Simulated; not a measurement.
# Ta3Ru: a response run at many settings

The task, for Ta3Ru: relax the cell, relax to small forces and stress and test how the response depends on the settings, sound and unsound.

Program: an electronic-structure code. Level of theory: DFT LDA, scalar-relativistic, plane waves, PAW. These are calculated values, not measurements.

### 1 The system as given

Symmetry: Fm-3m, No. 225, cubic system. The conventional cell has a = 6.437 Å, b = 6.437 Å, c = 6.437 Å, α = 90.00°, β = 90.00°, γ = 90.00°. Around Ta (site symmetry -43m) lie 4 Ta at 2.79 Å and 4 Ru at 2.79 Å. Ta (site symmetry m-3m) is surrounded by 8 Ta at 2.79 Å. Ru (site symmetry m-3m) has 8 Ta at 2.79 Å as nearest neighbours.

As a file:

```cif
data_structure
_symmetry_space_group_name_H-M 'Fm-3m'
_symmetry_Int_Tables_number 225
_cell_length_a 6.4366
_cell_length_b 6.4366
_cell_length_c 6.4366
_cell_angle_alpha 90.000
_cell_angle_beta 90.000
_cell_angle_gamma 90.000
_cell_volume 266.66
loop_
_atom_site_label
_atom_site_type_symbol
_atom_site_symmetry_multiplicity
_atom_site_Wyckoff_symbol
_atom_site_fract_x
_atom_site_fract_y
_atom_site_fract_z
_atom_site_occupancy
Ta1 Ta 8 c 0.25000 0.75000 0.75000 1
Ta2 Ta 4 b 0.50000 0.00000 0.00000 1
Ru1 Ru 4 a 0.00000 0.00000 0.00000 1
```

The structure comes from the Materials Project (structure only).

### 2 A first look at the start

input.yaml reads:

```yaml
crystal:
  lattice:
    - [0.0, 3.21828661, 3.21828661]
    - [3.21828661, 0.0, 3.21828661]
    - [3.21828661, 3.21828661, 0.0]
  atoms:
    - { symbol: Ta, position: [0.25, 0.25, 0.25] }
    - { symbol: Ta, position: [0.75, 0.75, 0.75] }
    - { symbol: Ta, position: [0.5, 0.5, 0.5] }
    - { symbol: Ru, position: [0.0, 0.0, 0.0] }
basis:
  ecutwfc: 420
kpoints:
  mp_grid: { grid: [6, 6, 6] }
hamiltonian:
  xc: lda
scf:
  occupations: { method: gaussian, width: 0.1 }
output:
  forces: true
  stress: true
  eigenvalues: true
```

Started as:

```console
$ dft run input.yaml --threads 1 --pin off --max-ram 3072MiB --backend cpu --events-out ev --progress --plain --runs-dir out
```

The program printed, shortened:

```text
[...]
SCF converged after 6 iterations
Free energy (F): -34806.926402 eV
[...]
E sigma→0 (E₀):  -34806.921142 eV
Entropy (-TS):   -0.010520 eV (-2.630 meV/atom)
Fermi energy:    19.790148 eV
[...]
--- Forces (eV/Å), atoms counted from 1 ---
  atom   1  Ta    -0.00000000    -0.00000000    -0.00000000
  atom   2  Ta     0.00000000    -0.00000000    -0.00000000
  atom   3  Ta     0.00000000     0.00000000     0.00000000
  atom   4  Ru    -0.00000000     0.00000000     0.00000000
[...]
--- Stress (GPa, compression-positive) ---
      -10.383940       0.000000      -0.000000
        0.000000     -10.383940       0.000000
        0.000000       0.000000     -10.383940
  P = ⅓ Tr σ = -10.3839 GPa (-103.839 kbar)
--- Band table (eV; the first three rows and the last of 16) ---
[...]
```

Wall time 6.2 s (1 thread of Intel Xeon at 2.50GHz (Skylake/Cascade Lake), shared host); peak memory 0.34 GiB.

From the probe: pressure -10.4 GPa, largest force 0.00 eV/Å, gap on this mesh none (metal). Stress or forces are large, so a loose relaxation on a coarse mesh comes first.

### 3 Rough relaxation on the coarse mesh

Changes to input.yaml since step 2:

```diff
@@ -22 +22,6 @@
   eigenvalues: true
+relax:
+  adjacent_minimum: "off"
+  f_tol: 0.05
+  max_steps: 80
+  cell: { stress_tol: 0.5 }
```

Started as:

```console
$ dft run input.yaml --threads 1 --pin off --max-ram 3072MiB --backend cpu --events-out ev --progress --plain --runs-dir out
```

The program printed:

```text
Warning: RAYON_NUM_THREADS=1 ignored (pool sized by the plan → 1); use --threads N
Engine: dft, x86_64-unknown-linux-gnu
Pseudopotentials: kind: paw
Pseudopotential: Ta, paw, valence charge 13, recommended cutoff 420 eV (normal), Ta.paw
Pseudopotential: Ru, paw, valence charge 16, recommended cutoff 420 eV (normal), Ru.paw
Functional definition: SPW92
  exchange = slater_x
  correlation = pw_c
Crystal: 4 atoms, lattice volume = 66.666 Å³
Basis set: ecut = 420 eV, 1291 PW (Γ)
Bands: 33, of which v1, the nominal top of the filled ones, is band 28 counted from 1 (27 counted from 0)
Symmetry: 48 space group operations
Space group: Fm-3m (ITA 225), of the structure as read, at distance tolerance 4.1e-5 Å
k-points: 16 of 216
Non-local potential: Ta, projectors of the file, l = 0: 3, l = 1: 2, l = 2: 2, l = 3: 1
Non-local potential: Ru, projectors of the file, l = 0: 3, l = 1: 2, l = 2: 2, l = 3: 1
PAW form: soft (Blöchl's): semilocal exchange-correlation on the pseudo side does not see the compensation charge
PAW frozen core: Ta, regenerated for the run's functional, and the local potential with it (the file was generated under x = pbe(κ = 0.804, μ = 0.2195149727645171), c = pbe(β = 0.06672455060314922))
PAW frozen core: Ru, regenerated for the run's functional, and the local potential with it (the file was generated under x = pbe(κ = 0.804, μ = 0.2195149727645171), c = pbe(β = 0.06672455060314922))
PAW one-centre angular grid: Ta, 590 points (default); XC on 64 Gauss nodes
PAW one-centre angular grid: Ru, 590 points (default); XC on 64 Gauss nodes
Initial density: superposition of atomic densities (neutral atoms: chi_scale 0, normalization atom), corrected by the library's trained network
Initial wavefunctions: pseudopotential atomic-orbital guess
Functional: x = slater, c = lda
SCF iter   1: F=—  HF=-34806.943017 eV  |F-HF|=—  |Δ(HF+E_count)|=         —  Δρ=1.14e-2  dr2=1.47e-1  ethr=1.77e-3  ⟨swp⟩=4.4  Hψ=1832  notcnv=0
preconditioner: auto → Kerker (q_TF=auto, 2.642 Å⁻¹)  [metal: Δε(μ)=0.094 eV  Ē_g=4.430 eV  σ=0.100 eV  W_gap=0.45  n_scr=14 (ndim 8)  ℏωp=21.8 eV  f_vac=0.000  D(μ)=2.13/eV (n_scr^D=14)]
SCF iter   2: F=—  HF=-34806.930964 eV  |F-HF|=—  |Δ(HF+E_count)|=   1.21e-2  Δρ=5.56e-3  dr2=3.44e-2  ethr=2.67e-4  ⟨swp⟩=1.0  Hψ=656  notcnv=0
preconditioner: auto → none  [insulator: Δε(μ)=0.115 eV  Ē_g=4.439 eV  σ=0.100 eV  W_gap=0.52  n_scr=14 (ndim 8)  ℏωp=21.8 eV  f_vac=0.000  D(μ)=2.09/eV (n_scr^D=14)  ε∞_Penn≈25.1]
SCF iter   3: F=—  HF=-34806.926512 eV  |F-HF|=—  |Δ(HF+E_count)|=   4.45e-3  Δρ=9.02e-4  dr2=6.25e-4  ethr=6.25e-5  ⟨swp⟩=2.0  Hψ=613  notcnv=0  defer=1
SCF iter   4: F=—  HF=-34806.926397 eV  |F-HF|=—  |Δ(HF+E_count)|=   1.15e-4  Δρ=1.52e-4  dr2=1.29e-5  ethr=1.14e-6  ⟨swp⟩=2.0  Hψ=855  notcnv=0  defer=1
SCF iter   5: F=—  HF=-34806.926402 eV  |F-HF|=—  |Δ(HF+E_count)|=   5.35e-6  Δρ=3.43e-5  dr2=1.06e-6  ethr=2.35e-8  ⟨swp⟩=2.0  Hψ=886  notcnv=0  defer=1
SCF iter   6: F=-34806.926402 eV  HF=-34806.926402 eV  |F-HF|=7.44e-8  |Δ(HF+E_count)|=   1.97e-8  Δρ=7.64e-6  dr2=8.20e-8  ethr=1.82e-10  ⟨swp⟩=8.4  Hψ=2282  notcnv=0
SCF 1 converged in 6 iterations: F = -34806.926402 eV  dr2 = 8.20e-8
relax step   1: F+E_penalty+E_count = -34806.92640180 eV  Δ(F+E_penalty+E_count) = +0.000e0 eV  max|allowed force component| = 1.041e-17 eV/Å  Δτ_max = 0.0000 Å  P = -10.384 GPa  Ω = 66.666 Å³  (6 SCF iters, dr2 threshold 1.00e-7 eV, accepted)
Crystal: 4 atoms, lattice volume = 57.384 Å³
Basis set: ecut = 420 eV, 1139 PW (Γ)
Initial density: handed on by an earlier stage of this run
Initial wavefunctions: those handed on with the density
SCF iter   1: F=—  HF=-34806.674409 eV  |F-HF|=—  |Δ(HF+E_count)|=         —  Δρ=4.34e-2  dr2=2.33e0  ethr=3.10e-3  ⟨swp⟩=8.4  Hψ=2422  notcnv=0
preconditioner: auto → Kerker (q_TF=auto, 2.709 Å⁻¹)  [metal: Δε(μ)=0.071 eV  Ē_g=5.194 eV  σ=0.100 eV  W_gap=0.37  n_scr=14 (ndim 8)  ℏωp=23.5 eV  f_vac=0.000  D(μ)=2.04/eV (n_scr^D=14)]
SCF iter   2: F=—  HF=-34806.473935 eV  |F-HF|=—  |Δ(HF+E_count)|=   2.00e-1  Δρ=2.00e-2  dr2=5.30e-1  ethr=3.10e-3  ⟨swp⟩=2.0  Hψ=704  notcnv=0  defer=8
SCF iter   3: F=—  HF=-34806.408973 eV  |F-HF|=—  |Δ(HF+E_count)|=   6.50e-2  Δρ=3.01e-3  dr2=7.97e-3  ethr=9.64e-4  ⟨swp⟩=2.1  Hψ=694  notcnv=0  defer=16
SCF iter   4: F=—  HF=-34806.407081 eV  |F-HF|=—  |Δ(HF+E_count)|=   1.89e-3  Δρ=3.47e-4  dr2=3.02e-5  ethr=1.45e-5  ⟨swp⟩=2.0  Hψ=906  notcnv=0  defer=16
SCF iter   5: F=—  HF=-34806.407092 eV  |F-HF|=—  |Δ(HF+E_count)|=   1.15e-5  Δρ=9.21e-5  dr2=1.06e-5  ethr=5.49e-8  ⟨swp⟩=2.1  Hψ=965  notcnv=0  defer=17
SCF iter   6: F=-34806.407091 eV  HF=-34806.407091 eV  |F-HF|=2.46e-8  |Δ(HF+E_count)|=   1.46e-6  Δρ=9.60e-6  dr2=4.59e-8  ethr=7.27e-10  ⟨swp⟩=9.1  Hψ=2591  notcnv=0
SCF 2 converged in 6 iterations: F = -34806.407091 eV  dr2 = 4.59e-8
relax step   2: F+E_penalty+E_count = -34806.40709059 eV  Δ(F+E_penalty+E_count) = +5.193e-1 eV  max|allowed force component| = 7.055e-17 eV/Å  Δτ_max = 0.0000 Å  P = +33.931 GPa  Ω = 57.384 Å³  energy of the carried Pulay correction = +2.477e-3 eV  (6 SCF iters, dr2 threshold 4.00e-7 eV, rejected (line search))
Crystal: 4 atoms, lattice volume = 64.232 Å³
Basis set: ecut = 420 eV, 1243 PW (Γ)
SCF iter   1: F=—  HF=-34807.225651 eV  |F-HF|=—  |Δ(HF+E_count)|=         —  Δρ=3.66e-2  dr2=1.93e0  ethr=3.10e-3  ⟨swp⟩=8.1  Hψ=2389  notcnv=0
preconditioner: auto → Kerker (q_TF=auto, 2.659 Å⁻¹)  [metal: Δε(μ)=0.084 eV  Ē_g=4.703 eV  σ=0.100 eV  W_gap=0.45  n_scr=14 (ndim 8)  ℏωp=22.2 eV  f_vac=0.000  D(μ)=1.89/eV (n_scr^D=14)]
SCF iter   2: F=—  HF=-34807.068591 eV  |F-HF|=—  |Δ(HF+E_count)|=   1.57e-1  Δρ=1.55e-2  dr2=3.88e-1  ethr=3.10e-3  ⟨swp⟩=1.9  Hψ=679  notcnv=0  defer=6
SCF iter   3: F=—  HF=-34807.023482 eV  |F-HF|=—  |Δ(HF+E_count)|=   4.51e-2  Δρ=2.49e-3  dr2=7.59e-3  ethr=7.05e-4  ⟨swp⟩=2.0  Hψ=651  notcnv=0  defer=13
SCF iter   4: F=—  HF=-34807.021692 eV  |F-HF|=—  |Δ(HF+E_count)|=   1.79e-3  Δρ=3.88e-4  dr2=8.03e-5  ethr=1.38e-5  ⟨swp⟩=2.0  Hψ=634  notcnv=0  defer=13
SCF iter   5: F=—  HF=-34807.021669 eV  |F-HF|=—  |Δ(HF+E_count)|=   2.22e-5  Δρ=8.11e-5  dr2=3.22e-6  ethr=1.46e-7  ⟨swp⟩=2.0  Hψ=952  notcnv=0  defer=13
SCF iter   6: F=—  HF=-34807.021668 eV  |F-HF|=—  |Δ(HF+E_count)|=   1.34e-6  Δρ=9.59e-6  dr2=5.56e-8  ethr=5.86e-9  ⟨swp⟩=2.0  Hψ=867  notcnv=0  defer=13
SCF iter   7: F=—  HF=-34807.021668 eV  |F-HF|=—  |Δ(HF+E_count)|=  5.09e-10  Δρ=2.27e-6  dr2=4.18e-9  ethr=7.27e-12  ⟨swp⟩=9.4  Hψ=2341  notcnv=0
SCF iter   8: F=-34807.021668 eV  HF=-34807.021668 eV  |F-HF|=2.91e-11  |Δ(HF+E_count)|=  4.15e-10  Δρ=2.71e-7  dr2=3.13e-11  ethr=7.27e-12  ⟨swp⟩=4.0  Hψ=1653  notcnv=0
SCF 3 converged in 8 iterations: F = -34807.021668 eV  dr2 = 3.13e-11
relax step   3: F+E_penalty+E_count = -34807.02166809 eV  Δ(F+E_penalty+E_count) = -9.527e-2 eV  max|allowed force component| = 9.483e-17 eV/Å  Δτ_max = 0.0000 Å  P = -1.790 GPa  Ω = 64.232 Å³  energy of the carried Pulay correction = +6.155e-4 eV  (8 SCF iters, accepted)
Crystal: 4 atoms, lattice volume = 63.747 Å³
iter 1 solved again at ethr=1.55e-5 eV; its pass at ethr=3.10e-3 eV (dr2=8.54e-3 eV) is discarded
SCF iter   1: F=—  HF=-34807.025178 eV  |F-HF|=—  |Δ(HF+E_count)|=         —  Δρ=2.44e-3  dr2=8.48e-3  ethr=1.55e-5  ⟨swp⟩=2.1  Hψ=2072  notcnv=0
preconditioner: auto → none  [insulator: Δε(μ)=0.136 eV  Ē_g=4.675 eV  σ=0.100 eV  W_gap=0.58  n_scr=14 (ndim 8)  ℏωp=22.3 eV  f_vac=0.000  D(μ)=1.88/eV (n_scr^D=14)  ε∞_Penn≈23.8]
SCF iter   2: F=—  HF=-34807.024405 eV  |F-HF|=—  |Δ(HF+E_count)|=   7.73e-4  Δρ=7.19e-4  dr2=7.16e-4  ethr=1.54e-5  ⟨swp⟩=1.1  Hψ=530  notcnv=0
SCF iter   3: F=—  HF=-34807.024318 eV  |F-HF|=—  |Δ(HF+E_count)|=   8.73e-5  Δρ=1.62e-4  dr2=3.49e-5  ethr=1.30e-6  ⟨swp⟩=1.6  Hψ=562  notcnv=0
SCF iter   4: F=—  HF=-34807.024315 eV  |F-HF|=—  |Δ(HF+E_count)|=   3.15e-6  Δρ=4.36e-5  dr2=8.26e-7  ethr=6.34e-8  ⟨swp⟩=2.0  Hψ=710  notcnv=0
iter 5 did not close the SCF: its close was put off for the readings that it lacked (scf_convergence_deferred on its scf_iter line)
SCF iter   5: F=-34807.024315 eV  HF=-34807.024315 eV  |F-HF|=1.23e-8  |Δ(HF+E_count)|=   7.49e-8  Δρ=8.87e-6  dr2=2.85e-8  ethr=1.50e-9  ⟨swp⟩=2.0  Hψ=707  notcnv=0
SCF iter   6: F=-34807.024315 eV  HF=-34807.024315 eV  |F-HF|=2.84e-10  |Δ(HF+E_count)|=  2.47e-10  Δρ=1.18e-6  dr2=5.41e-10  ethr=5.18e-11  ⟨swp⟩=1.9  Hψ=1582  notcnv=0
SCF 4 converged in 6 iterations: F = -34807.024315 eV  dr2 = 5.41e-10
relax step   4: F+E_penalty+E_count = -34807.02431476 eV  Δ(F+E_penalty+E_count) = -2.647e-3 eV  max|allowed force component| = 1.110e-16 eV/Å  Δτ_max = 0.0000 Å  P = +0.137 GPa  Ω = 63.747 Å³  energy of the carried Pulay correction = +7.408e-4 eV  (6 SCF iters, dr2 threshold 4.00e-7 eV, accepted)
Initial wavefunctions: pseudopotential atomic-orbital guess (no wavefunctions were taken with the density)
iter 1 solved again at ethr=6.01e-8 eV; its pass at ethr=3.10e-3 eV (dr2=3.30e-5 eV) is discarded
SCF iter   1: F=—  HF=-34807.023643 eV  |F-HF|=—  |Δ(HF+E_count)|=         —  Δρ=4.91e-5  dr2=1.49e-7  ethr=6.01e-8  ⟨swp⟩=3.7  Hψ=3471  notcnv=0
preconditioner: auto → none  [insulator: Δε(μ)=0.125 eV  Ē_g=4.678 eV  σ=0.100 eV  W_gap=0.56  n_scr=14 (ndim 8)  ℏωp=22.3 eV  f_vac=0.000  D(μ)=1.92/eV (n_scr^D=14)  ε∞_Penn≈23.7]
SCF iter   2: F=—  HF=-34807.023638 eV  |F-HF|=—  |Δ(HF+E_count)|=   4.93e-6  Δρ=2.42e-5  dr2=3.38e-8  ethr=2.71e-10  ⟨swp⟩=1.9  Hψ=685  notcnv=0
iter 3 did not close the SCF: its close was put off for the readings that it lacked (scf_convergence_deferred on its scf_iter line)
SCF iter   3: F=-34807.023638 eV  HF=-34807.023638 eV  |F-HF|=6.11e-10  |Δ(HF+E_count)|=   1.58e-8  Δρ=1.20e-6  dr2=7.98e-10  ethr=6.15e-11  ⟨swp⟩=2.2  Hψ=955  notcnv=0
iter 4 did not close the SCF: its close was put off for the readings that it lacked (scf_convergence_deferred on its scf_iter line)
SCF iter   4: F=-34807.023638 eV  HF=-34807.023638 eV  |F-HF|=7.28e-12  |Δ(HF+E_count)|=  1.31e-10  Δρ=3.96e-7  dr2=3.24e-11  ethr=1.45e-12  ⟨swp⟩=2.0  Hψ=694  notcnv=0
iter 5 did not close the SCF: its close was put off for the readings that it lacked (scf_convergence_deferred on its scf_iter line)
SCF iter   5: F=-34807.023638 eV  HF=-34807.023638 eV  |F-HF|=1.46e-11  |Δ(HF+E_count)|=  1.46e-11  Δρ=8.73e-8  dr2=9.84e-12  ethr=1.00e-12  ⟨swp⟩=1.0  Hψ=528  notcnv=0
iter 6 did not close the SCF: its close was put off for the readings that it lacked (scf_convergence_deferred on its scf_iter line)
SCF iter   6: F=-34807.023638 eV  HF=-34807.023638 eV  |F-HF|=0.00e0  |Δ(HF+E_count)|=  1.46e-11  Δρ=2.03e-8  dr2=2.52e-13  ethr=1.00e-12  ⟨swp⟩=1.0  Hψ=528  notcnv=0
SCF iter   7: F=-34807.023638 eV  HF=-34807.023638 eV  |F-HF|=0.00e0  |Δ(HF+E_count)|=  1.46e-11  Δρ=5.61e-9  dr2=3.13e-14  ethr=1.00e-12  ⟨swp⟩=1.3  Hψ=1125  notcnv=0
SCF 5 converged in 7 iterations: F = -34807.023638 eV  dr2 = 3.13e-14
relax step   5: F+E_penalty+E_count = -34807.02363779 eV  Δ(F+E_penalty+E_count) = +6.770e-4 eV  max|allowed force component| = 1.446e-16 eV/Å  Δτ_max = 0.0000 Å  P = +0.125 GPa  Ω = 63.747 Å³  stress off target by 1.25e-1 GPa  SCF on the basis re-selected at this cell (its energy is not comparable with the rows above)  (7 SCF iters)
basis re-selected at this cell: Δ(F+E_penalty+E_count) = +6.770e-4 eV, ΔP = -0.011 GPa vs the last step (what re-selecting the basis moved, of the pressure what is left beyond the Pulay correction that the steps carried, after the strain that the cell walked since its last selection, with what the two solves' SCF thresholds leave and, on support functions, any second-order correction that the steps lacked; it is no measure of the basis error at this ecutwfc). The dense FFT grid was sized anew with the basis: this SCF ran on 30×30×30 points, the steps before it on 32×32×32, so part of this shift can come from that change (see relax.cell in the input reference). This SCF's stress stands 1.25e-1 GPa from its target on what of the cell is left free (relax.cell.stress_tol is 5.00e-1 GPa) and its largest allowed force component is 1.45e-16 eV/Å (relax.f_tol is 5.00e-2 eV/Å): within both
SCF converged after 7 iterations
Free energy (F): -34807.023638 eV
Harris-Foulkes:  -34807.023638 eV  (|F-HF|=0.00e0)
Internal energy: -34807.014058 eV  (E = F + TS)
E sigma→0 (E₀):  -34807.018848 eV
Entropy (-TS):   -0.009580 eV (-2.395 meV/atom)
Fermi energy:    20.840724 eV
--- Per-component energies (eV) ---
  E_band       = -330.090809
  E_kinetic    = 1620.620248
  E_local      = -2934.037182  (includes V_loc(G=0)·N_el)
  E_nonlocal   = 411.932259
  E_hartree    = 1003.479982
  E_xc         = -843.188812
  E_vxc        = -855.136830  (∫ρ·V_xc dr)
  E_paw        = -27789.298377  (= ΣΔE_a)
  E_vpaw       = -580.429519  (= ΣTr[D̂ρ^β])
  E_aug_tail   = 0.000244  (compensation charges beyond the density's cutoff)
  E_ewald      = -6277.870815
  E_core_change = 1.348393  (= ΣΔE_core)
  E_smearing   = -0.009580  (= −TS)
  E_closure    = -0.000000  (closes the sum)
  Σ components = -34807.023638   (vs F -34807.023638, Δ=0.00e0)
--- Forces (eV/Å), atoms counted from 1 ---
  atom   1  Ta    -0.00000000     0.00000000     0.00000000
  atom   2  Ta     0.00000000    -0.00000000    -0.00000000
  atom   3  Ta     0.00000000    -0.00000000    -0.00000000
  atom   4  Ru    -0.00000000     0.00000000    -0.00000000
  max |Σ_I F_I| component: 2.31e-17 eV/Å
--- Stress (GPa, compression-positive) ---
        0.125420       0.000000       0.000000
       -0.000000       0.125420       0.000000
        0.000000       0.000000       0.125420
  P = ⅓ Tr σ = 0.1254 GPa (1.254 kbar)
--- Band table (eV; the first three rows and the last of 16) ---
  k-point 0: bands = ["-51.8044", "-46.5432", "-46.4825", "-45.8473", "-21.8678", "-21.8678", "-21.8678", "-13.2326", "-13.2326", "-13.2326", "-13.2097", "-13.2097", "-13.2097", "-12.2754", "-12.2754", "-12.2754", "12.4972", "15.7364", "15.7364", "18.0477", "18.0477", "18.0477", "18.9412", "18.9412", "18.9412", "20.6339", "20.6339", "20.6339", "21.8584", "21.8584", "25.5343", "25.5343", "26.0545"]
  k-point 1: bands = ["-51.8042", "-46.5371", "-46.4853", "-45.8513", "-21.8684", "-21.8684", "-21.8675", "-13.3486", "-13.3063", "-13.3063", "-13.1455", "-13.1455", "-13.0574", "-12.3151", "-12.2636", "-12.2636", "12.9887", "16.0548", "16.0548", "17.4718", "17.9291", "17.9291", "18.8511", "18.9840", "18.9840", "20.3991", "20.3991", "20.9546", "21.9578", "21.9578", "24.2412", "25.1955", "25.1955"]
  k-point 2: bands = ["-51.8039", "-46.5225", "-46.4933", "-45.8595", "-21.8697", "-21.8697", "-21.8666", "-13.3718", "-13.3718", "-13.3507", "-13.0993", "-13.0993", "-13.0385", "-12.3374", "-12.2396", "-12.2396", "14.2820", "16.8953", "16.8953", "17.1206", "17.8271", "17.8463", "17.8463", "18.8513", "18.8513", "19.6981", "19.6981", "20.5641", "22.3485", "22.3485", "22.7647", "24.1052", "24.1052"]
  k-point 15: bands = ["-51.8035", "-46.5073", "-46.5001", "-45.8697", "-21.8736", "-21.8710", "-21.8649", "-13.5956", "-13.4487", "-13.2609", "-13.1619", "-12.9327", "-12.9141", "-12.3927", "-12.2331", "-12.1837", "15.7289", "15.8892", "16.4034", "16.7212", "17.9503", "18.1771", "18.2475", "19.3227", "19.5409", "19.9538", "20.4373", "21.0139", "21.3635", "21.6464", "22.8024", "22.9782", "24.7467"]
--- Relaxed structure (4 steps of the walk, 3 accepted, 1 SCFs on fresh bases) ---
  F+E_penalty+E_count = -34807.02363779 eV   max|allowed force component| = 1.446e-16 eV/Å   (the final SCF, on the basis selected at the relaxed cell)
  cell:  # Å, volume = 63.7473 Å³
    - [1.321612121032293e-34, 3.1706179708701097, 3.1706179708701097]
    - [3.1706179708701097, 7.04594413923843e-35, 3.1706179708701097]
    - [3.1706179708701097, 3.1706179708701097, -1.7157073017015615e-34]
  atoms:
    - { symbol: Ta, position: [0.24999999999999997, 0.24999999999999997, 0.24999999999999997] }
    - { symbol: Ta, position: [0.75, 0.75, 0.75] }
    - { symbol: Ta, position: [0.49999999999999994, 0.49999999999999994, 0.49999999999999994] }
    - { symbol: Ru, position: [1.77148535614362e-36, -2.6578367920697752e-36, 5.539696474538472e-37] }
```

It took 34 s on 1 thread of Intel Xeon at 2.50GHz (Skylake/Cascade Lake), shared host; peak memory 0.37 GiB.

The steps of the relaxation:

```
step  E - E(step 1) (eV/cell)  largest force component (eV/Å)  pressure (GPa)  volume (Å³)
   1                   0.0000                          0.0000          -10.38        66.67
   2                   0.5193                          0.0000           33.93        57.38
   3                  -0.0953                          0.0000           -1.79        64.23
   4                  -0.0979                          0.0000            0.14        63.75
   5                  -0.0972                          0.0000            0.13        63.75
```

Step 1 is the start. Step 5 repeats the geometry before it on a plane-wave basis chosen anew for that cell, so its energy need not be comparable with the rows above. Step 2 was tried and not accepted.

Lengths and angles in the start's conventional setting:

|  | before | after | change |
| --- | --- | --- | --- |
| a (Å) | 6.437 | 6.341 | -1.5 % |
| b (Å) | 6.437 | 6.341 | -1.5 % |
| c (Å) | 6.437 | 6.341 | -1.5 % |
| volume (Å³/atom) | 16.67 | 15.94 | -4.4 % |
| shortest distance (Å) | 2.787 | 2.746 | -1.5 % |
| space group (0.01 Å) | Fm-3m | Fm-3m | same |

The run keeps the 48 symmetry operations of the start, so it could not have lowered the symmetry.

(Part 1 of 4 ends here.)
